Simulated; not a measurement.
# ZrIn: band structure with LDA

ZrIn:

```
In Zr
1.0
     1.61830    0.93433    5.12158
    -1.61830    0.93433    5.12158
     0.00000   -1.86865    5.12158
In Zr
1 1
Cartesian
  0.0000 0.0000 0.0000
  0.0000 0.0000 7.6824
```

The cell comes from a database or a generator and needn't be the stable form of this composition.

```json
{"Program": "unnamed code", "Task": "band structure", "Functional": "LDA", "Potentials or basis": "all-electron LAPW, relativistic spinors", "Cutoff": "183 eV (chosen from the basis error)", "Basis error allowed": "0.001 eV/atom", "k mesh": "7 × 7 × 7", "Occupations": "methfessel-paxton, width 0.2 eV", "Spin": "spin-orbit coupling, no magnetisation"}
```

```json
{
  "Pressure": "-6.7 GPa",
  "Band gap along the path": "none (metal or under the smearing width)"
}
```

Stress tensor (GPa, compression positive):
```
-6.31  0.00  0.00
 0.00 -6.31  0.00
 0.00  0.00 -7.58
```

Levels at the corners of the path, in eV from the Fermi level:
| point | band 42 | band 43 | band 44 | band 45 | band 46 | band 47 |
| --- | --- | --- | --- | --- | --- | --- |
| Γ | -1.41 | 1.18 | 1.18 | 1.29 | 1.29 | 3.16 |
| L | -2.35 | -0.83 | -0.83 | 1.67 | 1.67 | 3.46 |
| B1 | -1.32 | -0.69 | -0.69 | 0.74 | 0.74 | 1.16 |

Run time: 2.1 min on 1 thread of Intel(R) Xeon(R) Processor @ 2.70GHz (shared host), peak memory 0.58 GiB.

Caveat: the k mesh is thin for a metal, which can move the energy by tens of meV per atom.
